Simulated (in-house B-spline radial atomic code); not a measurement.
# Md²⁸⁺: excited configurations

Wanted: excitation energies of Md²⁸⁺ as differences of total energies (ΔSCF).

Program: in-house B-spline radial atomic code version 1. Level of theory: Dirac-Hartree-Fock, average of configuration, Fermi nucleus, basis-set limit. These are calculated values, not measurements, unless marked.

## (1) The system

```
element       : mendelevium (Z = 101)
charge        : +28
electrons     : 73
configuration : [Xe] 4f14 5d5
Hamiltonian   : Dirac-Coulomb
nucleus       : Fermi, rms radius 5.892 fm
```

Outer shells as boxes (Hund's rule):

[Xe] 4f14 5d5
```
[Xe] core
4f [↑↓][↑↓][↑↓][↑↓][↑↓][↑↓][↑↓]
5d [↑ ][↑ ][↑ ][↑ ][↑ ]
```

The boxes draw the filling by Hund's rule, which heavy ions in jj coupling don't follow; these runs average over all states of the configuration.

Input settings:

```ini
Z = 101
electrons = 73.0
configuration = [Xe] 4f14 5d5
hamiltonian = dirac
method = hf
spin_polarised = False
nucleus = fermi
rms_radius = 5.892056891708521
mass_number = 258
atomic_mass = 258.098433634
speed_of_light = 137.035999084
```

This reference run was done before. Its total energy is -35479.037496 hartree, and its levels are (the highest eight at most):

```csv
orbital,occupation,energy (eV),<r> (bohr)
4d5/2,6,-1817.83,0.3110
4f5/2,6,-1399.08,0.2917
4f7/2,8,-1378.71,0.2967
5s1/2,2,-1200.49,0.5375
5p1/2,2,-1107.78,0.5475
5p3/2,4,-986.30,0.6077
5d3/2,2,-850.48,0.6334
5d5/2,3,-830.08,0.6504
```

## (2) [Xe] 4f14 5d4 8d1

The settings differ from step 1 so:

```diff
@@ -2,3 +2,3 @@
 electrons = 73.0
-configuration = [Xe] 4f14 5d5
+configuration = [Xe] 4f14 5d4 8d1
 hamiltonian = dirac
```

Results of the run (chosen fields of its result record, rounded):

```text
{
  "status": "converged",
  "iterations": 9,
  "energy [hartree]": {"total": -35457.2775222, "kinetic": 46025.285169, "nuclear": -91758.5862281, "coulomb": 10795.8685529, "exact_exchange": -519.845016032},
  "breit [hartree]": {"gaunt": 59.23737, "retardation": -6.153468, "frequency_dependence": -1.583926},
  "qed [hartree]": {"self_energy": 51.56062, "uehling": -15.02164, "wichmann_kroll": 0.8803928},
  "recoil [hartree]": 0.04079925,
  "total_with_corrections [hartree]": -35368.317368,
  "orbitals [hartree, bohr; first row names the columns]": [
    ["name", "occ", "eps", "<r>"],
    ["1s1/2", 2.0, -5420.1036, 0.011811],
    ["2s1/2", 2.0, -1081.9357, 0.048637],
    ["2p1/2", 2.0, -1047.0281, 0.038829],
    ["2p3/2", 4.0, -820.49204, 0.050326],
    ["3s1/2", 2.0, -306.32321, 0.12716],
    ["3p1/2", 2.0, -290.33433, 0.11881],
    ["3p3/2", 4.0, -236.31549, 0.13922],
    ["3d3/2", 4.0, -211.72276, 0.11955],
    ["3d5/2", 6.0, -201.49323, 0.1254],
    ["4s1/2", 2.0, -104.80184, 0.27321],
    ["4p1/2", 2.0, -97.31524, 0.27004],
    ["4p3/2", 4.0, -82.254661, 0.30687],
    ["4d3/2", 4.0, -70.504321, 0.30017],
    ["4d5/2", 6.0, -67.81256, 0.31071],
    ["5s1/2", 2.0, -44.963683, 0.5356],
    ["5p1/2", 2.0, -41.530092, 0.54522],
    ["5p3/2", 4.0, -37.014006, 0.60471],
    ["4f5/2", 6.0, -52.439006, 0.29129],
    ["4f7/2", 8.0, -51.688376, 0.29623],
    ["5d3/2", 1.6, -32.050787, 0.62915],
    ["5d5/2", 2.4, -31.289999, 0.64586],
    ["8d3/2", 0.4, -9.0808057, 2.3118],
    ["8d5/2", 0.6, -8.9733028, 2.3404]
  ],
  "sum_r [bohr^k]": {"-1": 908.8236, "1": 21.64187, "2": 14.42584},
  "energy_minus_base [hartree]": 21.7599742,
  "energy_minus_base_with_corrections [hartree]": 21.7462172
}
```

Wall time 0.89 s (1 thread, shared host).

energy_minus_base is the energy less that of the reference run.

Radial density 4πr²n(r) and radial functions P(r) = rR(r):

```csv
r (bohr),4πr²n,5d5/2,8d5/2
0.00152,61.81,0.0001,0.0000
0.00238,95.69,0.0003,0.0001
0.00375,134.6,0.0012,0.0005
0.00589,162.7,0.0042,0.0016
0.00926,162.0,0.0140,0.0053
0.0146,144.2,0.0441,0.0167
0.0229,163.2,0.1245,0.0470
0.0360,199.9,0.3009,0.1132
0.0565,167.4,0.5568,0.2073
0.0889,188.5,0.6175,0.2209
0.140,158.6,-0.0100,-0.0292
0.220,138.9,-0.8718,-0.3147
0.345,99.48,-0.2140,0.0641
0.543,40.03,1.3629,0.3607
0.853,9.439,1.0470,-0.4955
1.34,0.3357,0.1446,0.4585
2.11,0.2134,0.0018,-0.4371
3.31,0.2166,-0.0002,-0.4755
5.21,4.096e-05,0.0000,-0.0067
8.19,1.772e-10,0.0000,0.0000
```

Clear maxima of the radial density (full grid of the record): 0.0074, 0.036, 0.11, 0.28, 2.6 bohr.

X-ray form factor of the spherical density:

```csv
sinθ/λ (1/Å),f (electrons)
0,73.000
0.1,72.013
0.2,69.698
0.3,66.834
0.4,63.396
0.6,55.155
0.8,47.106
1,40.143
1.4,30.039
1.8,23.168
2.5,16.123
4,10.402
6,5.988
```

## (3) Configuration [Xe] 4f13 5d5 6p1

The settings differ from step 2 so:

```diff
@@ -2,3 +2,3 @@
 electrons = 73.0
-configuration = [Xe] 4f14 5d4 8d1
+configuration = [Xe] 4f13 5d5 6p1
 hamiltonian = dirac
```

Main fields:

```text
{
  "status": "converged",
  "iterations": 9,
  "energy [hartree]": {"total": -35449.7890281, "kinetic": 46024.3329954, "nuclear": -91727.019013, "coulomb": 10769.4895937, "exact_exchange": -516.592604243},
  "breit [hartree]": {"gaunt": 59.27361, "retardation": -6.160781, "frequency_dependence": -1.586265},
  "qed [hartree]": {"self_energy": 51.57231, "uehling": -15.02346, "wichmann_kroll": 0.8805099},
  "recoil [hartree]": 0.04082551,
  "total_with_corrections [hartree]": -35360.7922814,
  "orbitals [hartree, bohr; first row names the columns]": [
    ["name", "occ", "eps", "<r>"],
    ["1s1/2", 2.0, -5420.454, 0.011811],
    ["2s1/2", 2.0, -1082.4188, 0.048641],
    ["2p1/2", 2.0, -1047.481, 0.038832],
    ["2p3/2", 4.0, -820.98505, 0.050331],
    ["3s1/2", 2.0, -306.95488, 0.12715],
    ["3p1/2", 2.0, -290.95648, 0.11881],
    ["3p3/2", 4.0, -236.93603, 0.13919],
    ["3d3/2", 4.0, -212.32864, 0.11953],
    ["3d5/2", 6.0, -202.10326, 0.12537],
    ["4s1/2", 2.0, -105.18077, 0.27262],
    ["4p1/2", 2.0, -97.692843, 0.26937],
    ["4p3/2", 4.0, -82.533854, 0.30592],
    ["4d3/2", 4.0, -70.777929, 0.299],
    ["4d5/2", 6.0, -68.062063, 0.30942],
    ["5s1/2", 2.0, -44.874097, 0.53318],
    ["5p1/2", 2.0, -41.446542, 0.54258],
    ["5p3/2", 4.0, -36.875392, 0.60194],
    ["4f5/2", 5.5714, -52.809282, 0.28935],
    ["4f7/2", 7.4286, -52.049097, 0.29419],
    ["5d3/2", 2.0, -31.841589, 0.62613],
    ["5d5/2", 3.0, -31.067647, 0.64283],
    ["6p1/2", 0.33333, -22.652821, 0.95049],
    ["6p3/2", 0.66667, -20.884557, 1.0333]
  ],
  "sum_r [bohr^k]": {"-1": 908.5111, "1": 20.58231, "2": 9.776202},
  "energy_minus_base [hartree]": 29.2484683,
  "energy_minus_base_with_corrections [hartree]": 29.2713038
}
```

Run time: 0.82 s. Hardware: 1 thread, shared host.

## (4) Configuration [Kr] 4d10 4f14 5s2 5p5 5d5 8d1

The settings differ from step 3 so:

```diff
@@ -2,3 +2,3 @@
 electrons = 73.0
-configuration = [Xe] 4f13 5d5 6p1
+configuration = [Kr] 4d10 4f14 5s2 5p5 5d5 8d1
 hamiltonian = dirac
```

Main fields:

```text
{
  "status": "converged",
  "iterations": 9,
  "energy [hartree]": {"total": -35450.3619687, "kinetic": 46012.3485368, "nuclear": -91731.6145097, "coulomb": 10787.4026602, "exact_exchange": -518.498655963},
  "breit [hartree]": {"gaunt": 59.19717, "retardation": -6.148146, "frequency_dependence": -1.58081},
  "qed [hartree]": {"self_energy": 51.55083, "uehling": -15.02022, "wichmann_kroll": 0.8802841},
  "recoil [hartree]": 0.04080738,
  "total_with_corrections [hartree]": -35361.4420527,
  "orbitals [hartree, bohr; first row names the columns]": [
    ["name", "occ", "eps", "<r>"],
    ["1s1/2", 2.0, -5420.3265, 0.011811],
    ["2s1/2", 2.0, -1082.0652, 0.048636],
    ["2p1/2", 2.0, -1047.1682, 0.038828],
    ["2p3/2", 4.0, -820.61693, 0.050326],
    ["3s1/2", 2.0, -306.42926, 0.12716],
    ["3p1/2", 2.0, -290.43655, 0.11882],
    ["3p3/2", 4.0, -236.41878, 0.13923],
    ["3d3/2", 4.0, -211.83456, 0.11955],
    ["3d5/2", 6.0, -201.60496, 0.1254],
    ["4s1/2", 2.0, -104.89672, 0.27322],
    ["4p1/2", 2.0, -97.40713, 0.27026],
    ["4p3/2", 4.0, -82.34272, 0.30722],
    ["4d3/2", 4.0, -70.612807, 0.30005],
    ["4d5/2", 6.0, -67.921021, 0.3106],
    ["4f5/2", 6.0, -52.54427, 0.29119],
    ["4f7/2", 8.0, -51.7941, 0.29613],
    ["5s1/2", 2.0, -44.935115, 0.53524],
    ["5p1/2", 1.6667, -41.615948, 0.54474],
    ["5p3/2", 3.3333, -37.106404, 0.60388],
    ["5d3/2", 2.0, -32.055681, 0.62898],
    ["5d5/2", 3.0, -31.290195, 0.64557],
    ["8d3/2", 0.4, -9.0856669, 2.3105],
    ["8d5/2", 0.6, -8.978303, 2.3391]
  ],
  "sum_r [bohr^k]": {"-1": 908.5566, "1": 21.68873, "2": 14.48827},
  "energy_minus_base [hartree]": 28.6755278,
  "energy_minus_base_with_corrections [hartree]": 28.6215325
}
```

Run time: 0.87 s. Hardware: 1 thread, shared host.

## (5) Run with [Xe] 4f14 5d4 9s1

The settings differ from step 4 so:

```diff
@@ -2,3 +2,3 @@
 electrons = 73.0
-configuration = [Kr] 4d10 4f14 5s2 5p5 5d5 8d1
+configuration = [Xe] 4f14 5d4 9s1
 hamiltonian = dirac
```

Main fields:

```text
{
  "status": "converged",
  "iterations": 9,
  "energy [hartree]": {"total": -35456.2976667, "kinetic": 46025.529828, "nuclear": -91752.2031637, "coulomb": 10790.2073449, "exact_exchange": -519.831675914},
  "breit [hartree]": {"gaunt": 59.23832, "retardation": -6.153402, "frequency_dependence": -1.583836},
  "qed [hartree]": {"self_energy": 51.56565, "uehling": -15.0232, "wichmann_kroll": 0.8804775},
  "recoil [hartree]": 0.04080046,
  "total_with_corrections [hartree]": -35367.332857,
  "orbitals [hartree, bohr; first row names the columns]": [
    ["name", "occ", "eps", "<r>"],
    ["1s1/2", 2.0, -5420.1841, 0.011811],
    ["2s1/2", 2.0, -1082.0235, 0.048637],
    ["2p1/2", 2.0, -1047.1138, 0.038829],
    ["2p3/2", 4.0, -820.57841, 0.050326],
    ["3s1/2", 2.0, -306.40781, 0.12716],
    ["3p1/2", 2.0, -290.41776, 0.11881],
    ["3p3/2", 4.0, -236.39795, 0.13921],
    ["3d3/2", 4.0, -211.80582, 0.11955],
    ["3d5/2", 6.0, -201.57597, 0.1254],
    ["4s1/2", 2.0, -104.8817, 0.2732],
    ["4p1/2", 2.0, -97.39322, 0.27003],
    ["4p3/2", 4.0, -82.331858, 0.30686],
    ["4d3/2", 4.0, -70.580698, 0.30017],
    ["4d5/2", 6.0, -67.888674, 0.3107],
    ["5s1/2", 2.0, -45.036679, 0.53551],
    ["5p1/2", 2.0, -41.600536, 0.54517],
    ["5p3/2", 4.0, -37.083461, 0.60464],
    ["4f5/2", 6.0, -52.516071, 0.29127],
    ["4f7/2", 8.0, -51.765308, 0.2962],
    ["5d3/2", 1.6, -32.118675, 0.6291],
    ["5d5/2", 2.4, -31.357539, 0.6458],
    ["9s1/2", 1.0, -8.0363164, 2.7185]
  ],
  "sum_r [bohr^k]": {"-1": 908.7605, "1": 22.03011, "2": 16.58125},
  "energy_minus_base [hartree]": 22.7398297,
  "energy_minus_base_with_corrections [hartree]": 22.7307282
}
```

It took 0.81 s on 1 thread, shared host.

## (6) Run with [Xe] 4f13 5d5 7g1

The settings differ from step 5 so:

```diff
@@ -2,3 +2,3 @@
 electrons = 73.0
-configuration = [Xe] 4f14 5d4 9s1
+configuration = [Xe] 4f13 5d5 7g1
 hamiltonian = dirac
```

Main fields:

```text
{
  "status": "converged",
  "iterations": 9,
  "energy [hartree]": {"total": -35437.7086922, "kinetic": 46009.6242943, "nuclear": -91667.0843417, "coulomb": 10736.0432443, "exact_exchange": -516.291889157},
  "breit [hartree]": {"gaunt": 59.24628, "retardation": -6.15668, "frequency_dependence": -1.585058},
  "qed [hartree]": {"self_energy": 51.56877, "uehling": -15.02307, "wichmann_kroll": 0.8804772},
  "recoil [hartree]": 0.04081965,
  "total_with_corrections [hartree]": -35348.7371491,
  "orbitals [hartree, bohr; first row names the columns]": [
    ["name", "occ", "eps", "<r>"],
    ["1s1/2", 2.0, -5421.0326, 0.011811],
    ["2s1/2", 2.0, -1082.9524, 0.04864],
    ["2p1/2", 2.0, -1048.0218, 0.038831],
    ["2p3/2", 4.0, -821.51557, 0.05033],
    ["3s1/2", 2.0, -307.4441, 0.12715],
    ["3p1/2", 2.0, -291.4476, 0.1188],
    ["3p3/2", 4.0, -237.41974, 0.13918],
    ["3d3/2", 4.0, -212.82238, 0.11952],
    ["3d5/2", 6.0, -202.59463, 0.12536],
    ["4s1/2", 2.0, -105.62646, 0.27259],
    ["4p1/2", 2.0, -98.138275, 0.26934],
    ["4p3/2", 4.0, -82.973031, 0.30587],
    ["4d3/2", 4.0, -71.223497, 0.29891],
    ["4d5/2", 6.0, -68.505915, 0.30933],
    ["5s1/2", 2.0, -45.272753, 0.53297],
    ["5p1/2", 2.0, -41.842462, 0.54228],
    ["5p3/2", 4.0, -37.262906, 0.60127],
    ["4f5/2", 5.5714, -53.258768, 0.28922],
    ["4f7/2", 7.4286, -52.497811, 0.29405],
    ["5d3/2", 2.0, -32.231101, 0.62487],
    ["5d5/2", 3.0, -31.455214, 0.64154],
    ["7g7/2", 0.44444, -9.3947689, 1.9517],
    ["7g9/2", 0.55556, -9.3853888, 1.9542]
  ],
  "sum_r [bohr^k]": {"-1": 907.9177, "1": 21.51646, "2": 12.9868},
  "energy_minus_base [hartree]": 41.3288042,
  "energy_minus_base_with_corrections [hartree]": 41.3264361
}
```

Run time: 1.1 s. Hardware: 1 thread, shared host.

## (7) Energies above the reference

| net move | configuration | energy above the reference (eV) | with Breit, QED, recoil (eV) | largest <r> (bohr) |
| --- | --- | --- | --- | --- |
| 5d → 8d | [Xe] 4f14 5d4 8d1 | 592.12 | 591.74 | 2.34 |
| 5d → 9s | [Xe] 4f14 5d4 9s1 | 618.78 | 618.53 | 2.72 |
| 5p → 8d | [Kr] 4d10 4f14 5s2 5p5 5d5 8d1 | 780.30 | 778.83 | 2.34 |
| 4f → 6p | [Xe] 4f13 5d5 6p1 | 795.89 | 796.51 | 1.03 |
| 4f → 7g | [Xe] 4f13 5d5 7g1 | 1124.61 | 1124.55 | 1.95 |

Quantum defects of the promoted electron, δ = n − ζ/√(−2ε) with ζ = 29 and ε its orbital energy in hartree:

| promotion | δ |
| --- | --- |
| 5d → 8d | 1.171 |
| 5d → 9s | 1.766 |
| 5p → 8d | 1.173 |
| 4f → 6p | 1.575 |
| 4f → 7g | 0.308 |

At the bottom stands 5d → 8d (592.12 eV), at the top 4f → 7g (1124.61 eV). Koopmans' estimate of the ionisation threshold is 830.08 eV; 1 configuration exceeds it by over 2 % and could autoionise. Two partly filled shells share a symmetry and can mix in the average, which may lower the energy, for: 5d → 8d; 5p → 8d. These are averages over configurations, without correlation, not spectroscopic levels.
